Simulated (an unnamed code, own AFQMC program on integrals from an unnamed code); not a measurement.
# GaSiH₂ (quartet): quantum Monte Carlo beside coupled cluster at scale of all distances = 0.877, cc-pVDZ

How near does AFQMC come to the top of the ladder for GaSiH₂ (quartet)?

Program: unnamed code, Gaussian basis, and an in-house AFQMC program on its integrals; all values are calculated. Level of theory: cc-pVDZ, frozen cores. These are calculated values, not measurements.

Plan: PBE (unrestricted); r2SCAN (unrestricted); PBE0 (unrestricted); B3LYP (unrestricted); wB97M-V (unrestricted); B2PLYP (unrestricted); CCSD(T) on UHF; CCSDT(Q) on UHF; Phaseless AFQMC, CISD trial on UHF; Phaseless AFQMC, single-determinant trial on UHF; Free-projection AFQMC, CISD trial on UHF.

5 further runs of the same task are left out: 5 that didn't finish. Runs told in other sessions of the task aren't counted.

## 1. The system

The geometry derives from a PBE0/def2-TZVP stationary point (not a proven minimum). All distances are scaled together. No spin-orbit coupling is included. The filled d shell of Ga may be among the frozen orbitals whatever the setting's name suggests.

4 atoms, charge 0, spin multiplicity 4.

Atoms are counted from 1 here; the program's logs count them from 0.

Bond lengths: Si1–Ga2 2.105 Å, Ga2–H3 1.371 Å, Ga2–H4 1.371 Å. Angles: Si1–Ga2–H3 115.3°, Si1–Ga2–H4 115.3°, H3–Ga2–H4 129.3°.

Coordinates:

```xyz
4
GaH2Si
Si    0.00000    0.00000    1.52459
Ga    0.00000    0.00000   -0.58039
H     0.00000   -1.23934   -1.16714
H     0.00000    1.23934   -1.16714
```

## 2. PBE (unrestricted)

File in.yaml:

```yaml
crystal:
  periodic: [false, false, false]
  atoms:
    - {symbol: Si, position_ang: [0.000000, 0.000000, 1.524593]}
    - {symbol: Ga, position_ang: [0.000000, 0.000000, -0.580385]}
    - {symbol: H, position_ang: [0.000000, -1.239335, -1.167142]}
    - {symbol: H, position_ang: [0.000000, 1.239335, -1.167142]}
basis:
  gaussian: {orbitals: cc-pVDZ}
magnetization: {spin_polarized: true, initial_magnetization: 3}
hamiltonian: {xc: {name: PBE}}
output: {orbitals: {seedname: orbitals}}
```

The run is started by

```
$ dft run in.yaml --threads 1 --pin off --events-out ev --progress --plain --max-ram 1382MiB
```

The log of the run:

```text
Functional definition: PBE
  name "PBE"
  cite "Perdew, Burke & Ernzerhof, Phys. Rev. Lett. 77, 3865 (1996) doi:10.1103/PhysRevLett.77.3865"
  parent pbe
  parameter kappa = 0.804
  parameter beta = 0.06672455060314922
  exchange = pbe_x(kappa = kappa, mu = beta*pi^2/3)
  correlation = pbe_c(beta = beta)
593 factors; integrals over basis functions are off by at most 6.4e-4 eV
mean field evaluation 1: about -60269.2725 eV, gradient 1.2e1 eV
mean field evaluation 2: about -60269.3683 eV, gradient 9.5e0 eV
mean field evaluation 4: about -60270.3765 eV, gradient 4.9e-1 eV
mean field evaluation 8: about -60270.3783 eV, gradient 1.6e-2 eV
mean field -60270.37831408 eV, -2214.8955503126 hartree, gradient 5.6e-5 eV, S^2 3.750811; 0 other end points of the search recorded, 0 dependent functions left out
reference -60270.37835027 eV, -2214.8955516426 hartree; 25, 22 occupied and 30, 33 virtual orbitals, 593 factors
Total energy: -60270.37835027 eV, -2214.8955516426 hartree
```

Wall time 1.8 s (1 thread of Intel Xeon Platinum 8259CL at 2.50GHz (Skylake/Cascade Lake), shared host).

From the report: ⟨S²⟩ of the determinant 3.751 (pure quartet: 3.75).

## 3. r2SCAN (unrestricted)

in.yaml: that of step 2 with these lines changed.

```diff
@@ -10,3 +10,2 @@
 magnetization: {spin_polarized: true, initial_magnetization: 3}
-hamiltonian: {xc: {name: PBE}}
-output: {orbitals: {seedname: orbitals}}
+hamiltonian: {xc: {name: r2SCAN}}
```

Launched as before.

The log of the run:

```text
Functional definition: r2SCAN
  name "r2SCAN"
  cite "Furness, Kaplan, Ning, Perdew & Sun, J. Phys. Chem. Lett. 11, 8208 (2020) doi:10.1021/acs.jpclett.0c02405"
  cite "Furness, Kaplan, Ning, Perdew & Sun, J. Phys. Chem. Lett. 11, 9248 (2020) doi:10.1021/acs.jpclett.0c03077"
  parent r2scan
  parameter k0 = 0.174
  parameter k1 = 0.065
  parameter a1 = 4.9479
  exchange = r2scan_x(k0 = k0, k1 = k1, a1 = a1)
  correlation = r2scan_c
593 factors; integrals over basis functions are off by at most 6.4e-4 eV
mean field evaluation 1: about -60280.7330 eV, gradient 1.0e1 eV
mean field evaluation 2: about -60280.8914 eV, gradient 7.5e0 eV
mean field evaluation 4: about -60281.5553 eV, gradient 4.9e-1 eV
mean field evaluation 8: about -60281.5558 eV, gradient 2.4e-2 eV
mean field evaluation 16: about -60281.5558 eV, gradient 2.6e-5 eV
mean field -60281.55581468 eV, -2215.3063158836 hartree, gradient 2.6e-5 eV, S^2 3.751504; 0 other end points of the search recorded, 0 dependent functions left out
reference -60281.55582796 eV, -2215.3063163715 hartree; 25, 22 occupied and 30, 33 virtual orbitals, 593 factors
Total energy: -60281.55582796 eV, -2215.3063163715 hartree
```

Run time: 3.9 s. Hardware: 1 thread of Intel Xeon Platinum 8259CL at 2.50GHz (Skylake/Cascade Lake), shared host.

From the report: ⟨S²⟩ of the determinant 3.752 (pure quartet: 3.75).

## 4. PBE0 (unrestricted)

in.yaml: that of step 3 with these lines changed.

```diff
@@ -10,2 +10,3 @@
 magnetization: {spin_polarized: true, initial_magnetization: 3}
-hamiltonian: {xc: {name: r2SCAN}}
+hamiltonian: {xc: {name: PBE0}}
+output: {orbitals: {seedname: orbitals}}
```

Same command.

The log of the run:

```text
Functional definition: PBE0
  name "PBE0"
  cite "Adamo & Barone, J. Chem. Phys. 110, 6158 (1999) doi:10.1063/1.478522"
  cite "Perdew, Burke & Ernzerhof, Phys. Rev. Lett. 77, 3865 (1996) doi:10.1103/PhysRevLett.77.3865"
  parent pbe
  parameter a = 0.25
  parameter kappa = 0.804
  parameter beta = 0.06672455060314922
  exchange = (1 - a)*pbe_x(kappa = kappa, mu = beta*pi^2/3) + a*exact_x
  correlation = pbe_c(beta = beta)
593 factors; integrals over basis functions are off by at most 6.4e-4 eV
mean field evaluation 1: about -60271.8310 eV, gradient 7.7e0 eV
mean field evaluation 2: about -60272.1588 eV, gradient 3.7e0 eV
mean field evaluation 4: about -60272.3214 eV, gradient 3.3e-1 eV
mean field evaluation 8: about -60272.3509 eV, gradient 4.5e-2 eV
mean field evaluation 16: about -60272.3510 eV, gradient 1.6e-5 eV
mean field -60272.35095749 eV, -2214.9680436211 hartree, gradient 1.6e-5 eV, S^2 3.750885; 0 other end points of the search recorded, 0 dependent functions left out
reference -60272.35098451 eV, -2214.9680446139 hartree; 25, 22 occupied and 30, 33 virtual orbitals, 593 factors
Total energy: -60272.35098451 eV, -2214.9680446139 hartree
```

Run time: 2.7 s. Hardware: 1 thread of Intel Xeon Platinum 8259CL at 2.50GHz (Skylake/Cascade Lake), shared host.

From the report: ⟨S²⟩ of the determinant 3.751 (pure quartet: 3.75).

## 5. B3LYP (unrestricted)

in.yaml: that of step 4 with these lines changed.

```diff
@@ -10,3 +10,2 @@
 magnetization: {spin_polarized: true, initial_magnetization: 3}
-hamiltonian: {xc: {name: PBE0}}
-output: {orbitals: {seedname: orbitals}}
+hamiltonian: {xc: {name: B3LYP}}
```

The command is unchanged.

The log of the run (excerpt; [...] marks lines left out):

```text
Functional definition: B3LYP
  name "B3LYP"
  cite "Stephens, Devlin, Chabalowski & Frisch, J. Phys. Chem. 98, 11623 (1994) doi:10.1021/j100096a001"
  cite "Becke, Phys. Rev. A 38, 3098 (1988) doi:10.1103/PhysRevA.38.3098"
  cite "Lee, Yang & Parr, Phys. Rev. B 37, 785 (1988) doi:10.1103/PhysRevB.37.785"
  cite "Vosko, Wilk & Nusair, Can. J. Phys. 58, 1200 (1980) doi:10.1139/p80-159"
[...]
593 factors; integrals over basis functions are off by at most 6.4e-4 eV
[...]
mean field -60284.30521861 eV, -2215.4073546141 hartree, gradient 7.5e-5 eV, S^2 3.750916; 0 other end points of the search recorded, 0 dependent functions left out
reference -60284.30542714 eV, -2215.4073622776 hartree; 25, 22 occupied and 30, 33 virtual orbitals, 593 factors
Total energy: -60284.30542714 eV, -2215.4073622776 hartree
```

Run time: 2.5 s. Hardware: 1 thread of Intel Xeon Platinum 8259CL at 2.50GHz (Skylake/Cascade Lake), shared host.

From the report: ⟨S²⟩ of the determinant 3.751 (pure quartet: 3.75).

## 6. wB97M-V (unrestricted)

in.yaml: that of step 5 with these lines changed.

```diff
@@ -10,2 +10,3 @@
 magnetization: {spin_polarized: true, initial_magnetization: 3}
-hamiltonian: {xc: {name: B3LYP}}
+hamiltonian: {xc: {name: wB97M-V}}
+output: {orbitals: {seedname: orbitals}}
```

Launched as before.

The log of the run (excerpt; [...] marks lines left out):

```text
Functional definition: wB97M-V
  name "wB97M-V"
  cite "Mardirossian & Head-Gordon, J. Chem. Phys. 144, 214110 (2016) doi:10.1063/1.4952647"
  cite "Becke, J. Chem. Phys. 107, 8554 (1997) doi:10.1063/1.475007"
  cite "Vydrov & Van Voorhis, J. Chem. Phys. 133, 244103 (2010) doi:10.1063/1.3521275"
  # Of w^i u^j: cxij and so on, Table III.
[...]
  gx(w, u) = 1 - cx + cx01*u + cx10*w
  gss(w, u) = css00 + css04*u^4 + css10*w + css20*w^2 + css43*w^4*u^3
  gos(w, u) = cos00 + cos10*w + (cos20 + cos21*u)*w^2 + (cos60 + cos61*u)*w^6
[...]
      + integral(e_c_pw_mod_opposite_spin*gos(b97_w_opposite, b97_u_opposite)) + vv10(b, c)
593 factors; integrals over basis functions are off by at most 6.4e-4 eV
185 factors; integrals over basis functions are off by at most 1.1e-5 eV
[...]
mean field -60278.81542258 eV, -2215.2056083312 hartree, gradient 2.3e-5 eV, S^2 3.751066; 0 other end points of the search recorded, 0 dependent functions left out
reference -60278.81546104 eV, -2215.2056097445 hartree; 25, 22 occupied and 30, 33 virtual orbitals, 593 factors
Total energy: -60278.81546104 eV, -2215.2056097445 hartree
```

Run time: 10 s. Hardware: 1 thread of Intel Xeon Platinum 8259CL at 2.50GHz (Skylake/Cascade Lake), shared host; peak memory 0.26 GiB.

From the report: ⟨S²⟩ of the determinant 3.751 (pure quartet: 3.75).

## 7. B2PLYP (unrestricted)

in.yaml: that of step 6 with these lines changed.

```diff
@@ -10,3 +10,3 @@
 magnetization: {spin_polarized: true, initial_magnetization: 3}
-hamiltonian: {xc: {name: wB97M-V}}
-output: {orbitals: {seedname: orbitals}}
+hamiltonian: {xc: {name: B2PLYP}}
+correlation: {electrons: outside_noble_gas}
```

Same command.

The log of the run (excerpt; [...] marks lines left out):

```text
Functional definition: B2PLYP
  name "B2PLYP"
  cite "Grimme, J. Chem. Phys. 124, 034108 (2006) doi:10.1063/1.2148954"
  cite "Becke, Phys. Rev. A 38, 3098 (1988) doi:10.1103/PhysRevA.38.3098"
  cite "Lee, Yang & Parr, Phys. Rev. B 37, 785 (1988) doi:10.1103/PhysRevB.37.785"
[...]
593 factors; integrals over basis functions are off by at most 6.4e-4 eV
[...]
mean field -60266.35675045 eV, -2214.7477605753 hartree, gradient 8.1e-6 eV, S^2 3.751374; 0 other end points of the search recorded, 0 dependent functions left out
19 core orbitals not correlated: weight in the atoms' cores, before any rotation towards them, 0.994 or more for the frozen orbitals, at most 0.004 for the correlated occupied ones
reference -60266.35688148 eV, -2214.7477653904 hartree; 6, 3 occupied and 30, 33 virtual orbitals, 593 factors
second order -4.04140303 eV of doubles, -0.00000000 eV of singles
Total energy: -60267.44806029 eV, -2214.7878654723 hartree
```

It took 2.6 s on 1 thread of Intel Xeon Platinum 8259CL at 2.50GHz (Skylake/Cascade Lake), shared host.

From the report: ⟨S²⟩ of the determinant 3.751 (pure quartet: 3.75).

## 8. CCSD(T) on UHF

in.yaml: that of step 7 with these lines changed.

```diff
@@ -10,3 +10,2 @@
 magnetization: {spin_polarized: true, initial_magnetization: 3}
-hamiltonian: {xc: {name: B2PLYP}}
-correlation: {electrons: outside_noble_gas}
+correlation: {method: ccsd_t, electrons: outside_noble_gas, hamiltonian_folder: ham}
```

Same command.

The log of the run (excerpt; [...] marks lines left out):

```text
Functional definition: HF
  name "HF"
  cite "Fock, Z. Phys. 61, 126 (1930) doi:10.1007/BF01340294"
  parent pbe
[...]
593 factors; integrals over basis functions are off by at most 6.4e-4 eV
[...]
mean field -60223.42009921 eV, -2213.1698677458 hartree, gradient 2.7e-6 eV, S^2 3.752114; 1 other end points of the search recorded, 0 dependent functions left out
determinant -60223.42009921 eV, -2213.1698677458 hartree, with singles and doubles -60227.37882673 eV, -2213.3153482988 hartree
determinant -60220.34104597 eV, -2213.0567146260 hartree, with singles and doubles -60224.36636422 eV, -2213.2046423434 hartree
19 core orbitals not correlated: weight in the atoms' cores, before any rotation towards them, 0.996 or more for the frozen orbitals, at most 0.002 for the correlated occupied ones
reference -60223.42009921 eV, -2213.1698677458 hartree; 6, 3 occupied and 30, 33 virtual orbitals, 593 factors
second order -3.09889976 eV of doubles, -0.00000000 eV of singles
cycle   1  -3.95884644 eV  change   -1.2e-4 eV  update   5.3e-4
[...]
cycle   7  -3.95885571 eV  change   -2.1e-6 eV  update   1.8e-6
perturbative correction -0.10316066 eV, -0.0037910843 hartree
Total energy: -60227.48211559 eV, -2213.3191440942 hartree
```

It took 3.1 s on 1 thread of Intel Xeon Platinum 8259CL at 2.50GHz (Skylake/Cascade Lake), shared host.

From the report: ⟨S²⟩ of the determinant 3.752 (pure quartet: 3.75); correlation -4.0620 eV; T1 0.027; largest double amplitude 0.06.

This run also writes the integrals to the folder ham.

[end of part 1 of 2]
